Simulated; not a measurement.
# An interface of Pt on Si, part 2 of 2

Aim: for Si, strain Pt to the base's plane.

DFT PBE, scalar-relativistic, plane waves, PAW.

## 3. Changing settings: mp_grid.shift [0.5, 0.5, 0.5], hubbard.sites [{species: Pt, l: d, u_eff: 2.0}], hubbard.double_counting fll

input.yaml reads:

```yaml
crystal:
  lattice:
    - [3.8679402686, 0.0, 0.000970733]
    - [0.0, 3.8679403904, 0.0]
    - [-1.93345608, 0.0, 2.0540689477]
  atoms:
    - { symbol: Pt, position: [0.0, 0.0, 0.0] }
    - { symbol: Pt, position: [0.5, 0.5, 0.0] }
basis:
  ecutwfc: 420
kpoints:
  mp_grid: { grid: [9, 9, 17], shift: [0.5, 0.5, 0.5] }
hamiltonian:
  xc: pbe
  hubbard: { sites: [{ species: Pt, l: d, u_eff: 2.0 }], double_counting: fll }
scf:
  occupations: { method: gaussian, width: 0.1 }
output:
  forces: true
  eigenvalues: true
  stress: true
```

The run is started by

```
$ dft run input.yaml --threads 4 --pin off --max-ram 8192MiB --backend cpu --events-out ev --progress --plain --runs-dir out
```

Output:

```text
Warning: RAYON_NUM_THREADS=4 ignored (pool sized by the plan → 4); use --threads N
Pt: projections on atomic orbitals take those of the free atom [Kr 4d10 4f14] 5s2 5p6 5d9 6s1, of charge +0.00 (hamiltonian.pseudopotentials.projection_atoms); the dataset's partial waves leave at most 9.1e-5 of an orbital's norm unspanned inside its sphere
Engine: dft, aarch64-unknown-linux-gnu
Pseudopotentials: kind: paw
Pseudopotential: Pt, paw, valence charge 18, recommended cutoff 420 eV (normal), Pt.paw
Functional definition: PBE
  parameter kappa = 0.804
  parameter beta = 0.06672455060314922
  exchange = pbe_x(kappa = kappa, mu = beta*pi^2/3)
  correlation = pbe_c(beta = beta)
Crystal: 2 atoms, lattice volume = 30.738 Å³
Basis set: ecut = 420 eV, 597 PW (Γ), exchange–correlation on 54×54×40 points (8 copies of the dense FFT grid, shifted against one another)
Bands: 22, of which v1, the nominal top of the filled ones, is band 18 counted from 1 (17 counted from 0)
Symmetry: 8 space group operations
Space group: C2/m (ITA 12), of the structure as read, at distance tolerance 3.1e-5 Å
k-points: 385 of 1377
Non-local potential: Pt, projectors of the file, l = 0: 3, l = 1: 2, l = 2: 2, l = 3: 1
PAW form: soft (Blöchl's): semilocal exchange-correlation on the pseudo side does not see the compensation charge
PAW one-centre angular grid: Pt, 590 points (default); XC on 64 Gauss nodes
Initial density: superposition of atomic densities (chi_scale 0.1, normalization cell)
Initial wavefunctions: pseudopotential atomic-orbital guess
Functional: x = pbe(κ = 0.804, μ = 0.2195149727645171), c = pbe(β = 0.06672455060314922)
SCF iter   1: F=—  HF=-25044.626064 eV  |F-HF|=—  |Δ(HF+E_count)|=         —  Δρ=7.52e-2  dr2=1.62e0  ethr=3.10e-3  ⟨swp⟩=4.2  Hψ=31301  notcnv=0
preconditioner: auto → Kerker (q_TF=auto, 2.801 Å⁻¹)  [metal: Δε(μ)=0.002 eV  Ē_g=9.581 eV  σ=0.100 eV  W_gap=0.01  n_scr=14 (ndim 8)  ℏωp=30.0 eV  f_vac=0.000  D(μ)=3.46/eV (n_scr^D=44)]
SCF iter   2: F=—  HF=-25044.240587 eV  |F-HF|=—  |Δ(HF+E_count)|=   3.85e-1  Δρ=3.65e-2  dr2=3.44e-1  ethr=3.10e-3  ⟨swp⟩=2.7  Hψ=15638  notcnv=0  defer=4
SCF iter   3: F=—  HF=-25044.155242 eV  |F-HF|=—  |Δ(HF+E_count)|=   8.53e-2  Δρ=7.40e-3  dr2=6.52e-3  ethr=9.57e-4  ⟨swp⟩=2.0  Hψ=13703  notcnv=0  defer=4
SCF iter   4: F=—  HF=-25044.157452 eV  |F-HF|=—  |Δ(HF+E_count)|=   2.21e-3  Δρ=1.02e-3  dr2=3.20e-4  ethr=1.81e-5  ⟨swp⟩=2.0  Hψ=13557  notcnv=0  defer=4
SCF iter   5: F=—  HF=-25044.157461 eV  |F-HF|=—  |Δ(HF+E_count)|=   8.39e-6  Δρ=2.82e-4  dr2=1.39e-5  ethr=8.89e-7  ⟨swp⟩=2.0  Hψ=11983  notcnv=0  defer=4
SCF iter   6: F=—  HF=-25044.157460 eV  |F-HF|=—  |Δ(HF+E_count)|=   5.57e-7  Δρ=4.92e-5  dr2=5.70e-7  ethr=3.85e-8  ⟨swp⟩=2.8  Hψ=14065  notcnv=0  defer=4
SCF iter   7: F=-25044.157460 eV  HF=-25044.157460 eV  |F-HF|=4.05e-9  |Δ(HF+E_count)|=   1.40e-7  Δρ=1.07e-5  dr2=2.63e-8  ethr=2.78e-10  ⟨swp⟩=4.2  Hψ=28838  notcnv=0
SCF 1 converged in 7 iterations: F = -25044.157460 eV  dr2 = 2.63e-8
SCF converged after 7 iterations
Free energy (F): -25044.157460 eV
Harris-Foulkes:  -25044.157460 eV  (|F-HF|=4.05e-9)
Internal energy: -25044.140463 eV  (E = F + TS)
E sigma→0 (E₀):  -25044.148962 eV
Entropy (-TS):   -0.016997 eV (-8.499 meV/atom)
Fermi energy:    22.189967 eV
--- Per-component energies (eV) ---
  E_band       = -283.324348
  E_kinetic    = 1277.958471
  E_local      = -2981.753619  (includes V_loc(G=0)·N_el)
  E_nonlocal   = 401.048555
  E_hartree    = 1108.759645
  E_xc         = -523.905804
  E_vxc        = -606.136760  (∫ρ·V_xc dr)
  E_hubbard    = 1.785108  (on-site DFT+U / exact-exchange correction)
  E_vhub       = -14.408292  (the Hubbard potential's part of the band-sum identity)
  E_paw        = -18908.607934  (= ΣΔE_a)
  E_vpaw       = -577.547108  (= ΣTr[D̂ρ^β])
  E_aug_tail   = 0.000390  (compensation charges beyond the density's cutoff)
  E_ewald      = -5419.425275
  E_smearing   = -0.016997  (= −TS)
  E_closure    = -0.000000  (closes the sum)
  Σ components = -25044.157460   (vs F -25044.157460, Δ=0.00e0)
--- Forces (eV/Å), atoms counted from 1 ---
  atom   1  Pt     0.00000000     0.00000000    -0.00000000
  atom   2  Pt     0.00000000    -0.00000000    -0.00000000
  max |Σ_I F_I| component: 4.73e-30 eV/Å
--- Stress (GPa, compression-positive) ---
        7.156853       0.000000       0.025843
        0.000000       7.104382       0.000000
        0.025840       0.000000       2.611515
  P = ⅓ Tr σ = 5.6243 GPa (56.243 kbar)
--- Band table (eV; the first three rows and the last of 385) ---
  k-point 0: bands = ["-75.3838", "-75.3446", "-29.8479", "-29.6497", "-29.5481", "-29.4391", "-29.4256", "-29.4125", "13.0560", "15.3320", "15.8838", "18.0385", "18.7884", "18.8581", "19.9689", "20.8406", "21.4837", "21.8306", "22.8641", "25.8330", "31.7134", "33.9923"]
  k-point 1: bands = ["-75.3807", "-75.3439", "-29.8299", "-29.6712", "-29.5483", "-29.4692", "-29.4387", "-29.4341", "13.5288", "15.6346", "16.2215", "17.7645", "19.0313", "19.1113", "19.6869", "20.2412", "20.9640", "21.2869", "22.9130", "27.2347", "31.0302", "33.6130"]
  k-point 2: bands = ["-75.3761", "-75.3430", "-29.8016", "-29.7029", "-29.5488", "-29.5234", "-29.4595", "-29.4577", "14.2502", "16.0484", "16.7665", "17.3845", "19.0436", "19.0519", "19.5234", "19.7128", "20.6237", "21.1577", "22.9239", "28.6540", "30.6136", "32.9022"]
  k-point 384: bands = ["-75.3621", "-75.3621", "-29.8691", "-29.8691", "-29.4882", "-29.4882", "-29.4654", "-29.4654", "15.1476", "15.1476", "18.0580", "18.0580", "18.6678", "18.6678", "22.0261", "22.0261", "22.3795", "22.3795", "22.4293", "22.4293", "28.5235", "28.5235"]
Occupation matrices written to <dir>
```

Run time: 5.4 s. Hardware: 4 threads of Arm Neoverse V1, shared host; peak memory 0.57 GiB.

```tsv
run	ending	energy change	pressure (GPa)	gap (eV)	force (eV/Å)	cycles	time
step 2	converged	0	5.1	0.00	0.00	-	14 s
variant	converged	+923.2 meV/atom (U changed: no physical gain or loss)	5.6	0.00	0.00	7	5.4 s
```

Changing the k-point mesh and Hubbard U moves the energy by +923.2 meV/atom, and the pressure goes from 5.1 to 5.6 GPa. The U term adds an energy of its own, so the shift says nothing about which run is better.


## 4. Single point of the strained film

input.yaml reads:

```yaml
crystal:
  lattice:
    - [3.8679402686, 0.0, 0.000970733]
    - [0.0, 3.8679403904, 0.0]
    - [-1.93345608, 0.0, 2.0540689477]
  atoms:
    - { symbol: Pt, position: [0.0, 0.0, 0.0] }
    - { symbol: Pt, position: [0.5, 0.5, 0.0] }
basis:
  ecutwfc: 420
kpoints:
  mp_grid: { grid: [9, 9, 17] }
hamiltonian:
  xc: pbe
scf:
  occupations: { method: gaussian, width: 0.1 }
output:
  forces: true
  stress: true
  eigenvalues: true
  write_density: true
  write_potential: true
  elf: true
  volumetric_format: npy
```

The run is started by

```
$ dft run input.yaml --threads 4 --pin off --max-ram 8192MiB --backend cpu --events-out ev --progress --plain --runs-dir out
```

Output:

```text
[... 29 lines left out ...]
SCF 1 converged in 6 iterations: F = -25046.003804 eV  dr2 = 8.99e-10
SCF converged after 6 iterations
Free energy (F): -25046.003804 eV
Harris-Foulkes:  -25046.003804 eV  (|F-HF|=1.78e-10)
Internal energy: -25045.984802 eV  (E = F + TS)
E sigma→0 (E₀):  -25045.994303 eV
Entropy (-TS):   -0.019003 eV (-9.501 meV/atom)
Fermi energy:    22.805174 eV
--- Per-component energies (eV) ---
  E_band       = -274.201490
  E_kinetic    = 1275.519031
  E_local      = -2973.461682  (includes V_loc(G=0)·N_el)
  E_nonlocal   = 399.663055
  E_hartree    = 1103.423912
  E_xc         = -523.764221
  E_vxc        = -605.967187  (∫ρ·V_xc dr)
  E_paw        = -18907.940011  (= ΣΔE_a)
  E_vpaw       = -576.802840  (= ΣTr[D̂ρ^β])
  E_aug_tail   = 0.000389  (compensation charges beyond the density's cutoff)
  E_ewald      = -5419.425275
  E_smearing   = -0.019003  (= −TS)
  E_closure    = 0.000000  (closes the sum)
  Σ components = -25046.003804   (vs F -25046.003804, Δ=0.00e0)
--- Forces (eV/Å), atoms counted from 1 ---
  atom   1  Pt    -0.00000000     0.00000000     0.00000000
  atom   2  Pt     0.00000000     0.00000000     0.00000000
  max |Σ_I F_I| component: 4.73e-30 eV/Å
--- Stress (GPa, compression-positive) ---
        7.680253       0.000000       0.025097
        0.000000       7.607259       0.000000
        0.025097       0.000000      -0.017326
  P = ⅓ Tr σ = 5.0901 GPa (50.901 kbar)
--- Band table (eV; the first three rows and the last of 385) ---
  k-point 0: bands = ["-75.6081", "-75.5639", "-30.0406", "-29.8288", "-29.7741", "-29.6287", "-29.6085", "-29.6058", "12.8012", "15.9623", "16.4099", "18.6828", "19.3927", "19.3954", "20.7870", "21.6365", "22.7601", "22.9887", "23.6271", "25.0256", "32.0527", "33.6446"]
  k-point 1: bands = ["-75.6070", "-75.5639", "-30.0337", "-29.8360", "-29.7743", "-29.6427", "-29.6131", "-29.6104", "12.9700", "16.0793", "16.5250", "18.5859", "19.4844", "19.4871", "20.6612", "21.6749", "22.1816", "22.5407", "23.6273", "25.9200", "31.6357", "33.8450"]
  k-point 2: bands = ["-75.6036", "-75.5639", "-30.0137", "-29.8564", "-29.7749", "-29.6824", "-29.6263", "-29.6235", "13.4616", "16.4033", "16.8682", "18.3183", "19.7559", "19.7586", "20.3238", "20.9187", "21.7863", "21.9637", "23.6279", "27.4345", "31.0443", "33.3214"]
  k-point 384: bands = ["-75.5793", "-75.5770", "-30.0376", "-30.0232", "-29.7275", "-29.7113", "-29.6592", "-29.6457", "15.7835", "15.9858", "18.6887", "18.7949", "19.5564", "19.5625", "20.6531", "20.6829", "22.2665", "22.6050", "23.3337", "24.3251", "29.2114", "30.3615"]
```

Run time: 4.3 s. Hardware: 4 threads of Arm Neoverse V1, shared host; peak memory 0.47 GiB.

## 5. Variant: scf.algorithm direct_min, mixing.algorithm broyden, mixing.beta 0.05

input.yaml, as its differences from that of step 4:

```diff
@@ -16,9 +16,7 @@
   occupations: { method: gaussian, width: 0.1 }
+  algorithm: direct_min
+  mixing: { algorithm: broyden, beta: 0.05 }
 output:
   forces: true
+  eigenvalues: true
   stress: true
-  eigenvalues: true
-  write_density: true
-  write_potential: true
-  elf: true
-  volumetric_format: npy
```

The run is started by

```
$ dft run input.yaml --threads 4 --pin off --max-ram 8192MiB --backend cpu --events-out ev --progress --plain --runs-dir out
```

Output:

```text
Warning: RAYON_NUM_THREADS=4 ignored (pool sized by the plan → 4); use --threads N
Engine: dft, aarch64-unknown-linux-gnu
Pseudopotentials: kind: paw
Pseudopotential: Pt, paw, valence charge 18, recommended cutoff 420 eV (normal), Pt.paw
Functional definition: PBE
  parameter kappa = 0.804
  parameter beta = 0.06672455060314922
  exchange = pbe_x(kappa = kappa, mu = beta*pi^2/3)
  correlation = pbe_c(beta = beta)
Crystal: 2 atoms, lattice volume = 30.738 Å³
Basis set: ecut = 420 eV, 597 PW (Γ), exchange–correlation on 54×54×40 points (8 copies of the dense FFT grid, shifted against one another)
Bands: 22, of which v1, the nominal top of the filled ones, is band 18 counted from 1 (17 counted from 0)
Symmetry: 8 space group operations
Space group: C2/m (ITA 12), of the structure as read, at distance tolerance 3.1e-5 Å
k-points: 385 of 1377
Non-local potential: Pt, projectors of the file, l = 0: 3, l = 1: 2, l = 2: 2, l = 3: 1
PAW form: soft (Blöchl's): semilocal exchange-correlation on the pseudo side does not see the compensation charge
PAW one-centre angular grid: Pt, 590 points (default); XC on 64 Gauss nodes
Initial density: superposition of atomic densities (neutral atoms: chi_scale 0, normalization atom), corrected by the library's trained network
Initial wavefunctions: pseudopotential atomic-orbital guess
Functional: x = pbe(κ = 0.804, μ = 0.2195149727645171), c = pbe(β = 0.06672455060314922)
SCF iter   1: F=—  HF=-25046.002455 eV  |F-HF|=—  |Δ(HF+E_count)|=         —  Δρ=3.51e-3  dr2=7.49e-4  ethr=1.77e-3  ⟨swp⟩=6.4  Hψ=33572  notcnv=0
preconditioner: auto → Kerker (q_TF=auto, 2.801 Å⁻¹)  [metal: Δε(μ)=0.000 eV  Ē_g=9.187 eV  σ=0.100 eV  W_gap=0.00  n_scr=14 (ndim 8)  ℏωp=30.0 eV  f_vac=0.000  D(μ)=3.77/eV (n_scr^D=48)]
iter 2 solved again at ethr=4.12e-8 eV; its pass at ethr=2.08e-6 eV (dr2=1.48e-5 eV) is discarded
SCF iter   2: F=—  HF=-25046.003808 eV  |F-HF|=—  |Δ(HF+E_count)|=   1.35e-3  Δρ=3.38e-4  dr2=1.51e-5  ethr=4.12e-8  ⟨swp⟩=3.0  Hψ=39547  notcnv=0  defer=2
SCF iter   3: F=—  HF=-25046.003805 eV  |F-HF|=—  |Δ(HF+E_count)|=   3.38e-6  Δρ=6.23e-5  dr2=8.17e-7  ethr=4.12e-8  ⟨swp⟩=3.0  Hψ=19417  notcnv=0  defer=2
SCF iter   4: F=-25046.003804 eV  HF=-25046.003804 eV  |F-HF|=1.59e-9  |Δ(HF+E_count)|=   2.89e-7  Δρ=3.13e-6  dr2=2.21e-9  ethr=2.27e-9  ⟨swp⟩=2.2  Hψ=15644  notcnv=0  defer=2
the search or the solves at the SCF's close seem to have found levels that the self-consistency loop had missed (the run counts 1). By its estimate they hold under 1e-12 electrons; where the run keeps them, the occupations were computed again with them
SCF 1 converged in 4 iterations: F = -25046.003804 eV  dr2 = 2.21e-9
  Residual-converged pass: ⟨swp⟩=3.0  Hψ=22403  notcnv=0  max |occ|·‖R‖ = 6.2e-6 eV (tolerance 6.7e-6 eV)  dr2=1.96e-9  dr2_onsite=2.41e-10  max |Δocc| = 8.8e-9
SCF converged after 4 iterations
Stability not checked: this state was not tested for a lower state beside it, because a direct minimisation reached the state, and no test of it is asked (direct_minimisation; see scf.lower_state_search)
Free energy (F): -25046.003804 eV
Harris-Foulkes:  -25046.003804 eV  (|F-HF|=1.59e-9)
Internal energy: -25045.984802 eV  (E = F + TS)
E sigma→0 (E₀):  -25045.994303 eV
Entropy (-TS):   -0.019003 eV (-9.501 meV/atom)
Fermi energy:    22.805145 eV
--- Per-component energies (eV) ---
  E_band       = -274.202597
  E_kinetic    = 1275.519551
  E_local      = -2973.464448  (includes V_loc(G=0)·N_el)
  E_nonlocal   = 399.664033
  E_hartree    = 1103.425716
  E_xc         = -523.764220
  E_vxc        = -605.967174  (∫ρ·V_xc dr)
  E_paw        = -18907.940547  (= ΣΔE_a)
  E_vpaw       = -576.803427  (= ΣTr[D̂ρ^β])
  E_aug_tail   = 0.000389  (compensation charges beyond the density's cutoff)
  E_ewald      = -5419.425275
  E_smearing   = -0.019003  (= −TS)
  E_closure    = -0.000000  (closes the sum)
  Σ components = -25046.003804   (vs F -25046.003804, Δ=0.00e0)
--- Forces (eV/Å), atoms counted from 1 ---
  atom   1  Pt     0.00000000     0.00000000     0.00000000
  atom   2  Pt     0.00000000     0.00000000     0.00000000
  max |Σ_I F_I| component: 2.37e-30 eV/Å
--- Stress (GPa, compression-positive) ---
        7.680121       0.000000       0.025105
        0.000000       7.607139       0.000000
        0.025105       0.000000      -0.017377
  P = ⅓ Tr σ = 5.0900 GPa (50.900 kbar)
--- Band table (eV; the first three rows and the last of 385) ---
  k-point 0: bands = ["-75.6082", "-75.5640", "-30.0407", "-29.8288", "-29.7741", "-29.6288", "-29.6086", "-29.6058", "12.8012", "15.9623", "16.4099", "18.6827", "19.3927", "19.3953", "20.7870", "21.6364", "22.7600", "22.9887", "23.6271", "25.0256", "32.0526", "33.6446"]
  k-point 1: bands = ["-75.6070", "-75.5640", "-30.0337", "-29.8360", "-29.7743", "-29.6427", "-29.6132", "-29.6104", "12.9700", "16.0792", "16.5250", "18.5858", "19.4844", "19.4871", "20.6612", "21.6749", "22.1816", "22.5407", "23.6273", "25.9200", "31.6357", "33.8450"]
  k-point 2: bands = ["-75.6037", "-75.5640", "-30.0137", "-29.8564", "-29.7749", "-29.6824", "-29.6263", "-29.6236", "13.4616", "16.4033", "16.8682", "18.3183", "19.7559", "19.7586", "20.3238", "20.9187", "21.7863", "21.9637", "23.6279", "27.4345", "31.0443", "33.3214"]
  k-point 384: bands = ["-75.5794", "-75.5770", "-30.0376", "-30.0233", "-29.7276", "-29.7113", "-29.6592", "-29.6458", "15.7835", "15.9858", "18.6887", "18.7948", "19.5564", "19.5624", "20.6531", "20.6829", "22.2665", "22.6050", "23.3337", "24.3251", "29.2114", "30.3615"]
```

Wall time 9 s (4 threads of Arm Neoverse V1, shared host); peak memory 0.91 GiB.

```tsv
run	ending	energy change	pressure (GPa)	gap (eV)	force (eV/Å)	cycles	time
step 4	converged	0	5.1	0.00	0.00	6	4.3 s
variant	converged	0.0 meV/atom	5.1	0.00	0.00	4	9 s
```

With the changed solver and mixing the energy agrees within 0.5 meV/atom.

## 6. Results

What follows sums up all 2 parts.

```
                                quantity           value
strain of the film in the plane (xx, yy)  -2.6 %, -2.6 %
               strain energy of the film     14 meV/atom
```

The runs treat Pt without spin-orbit coupling.
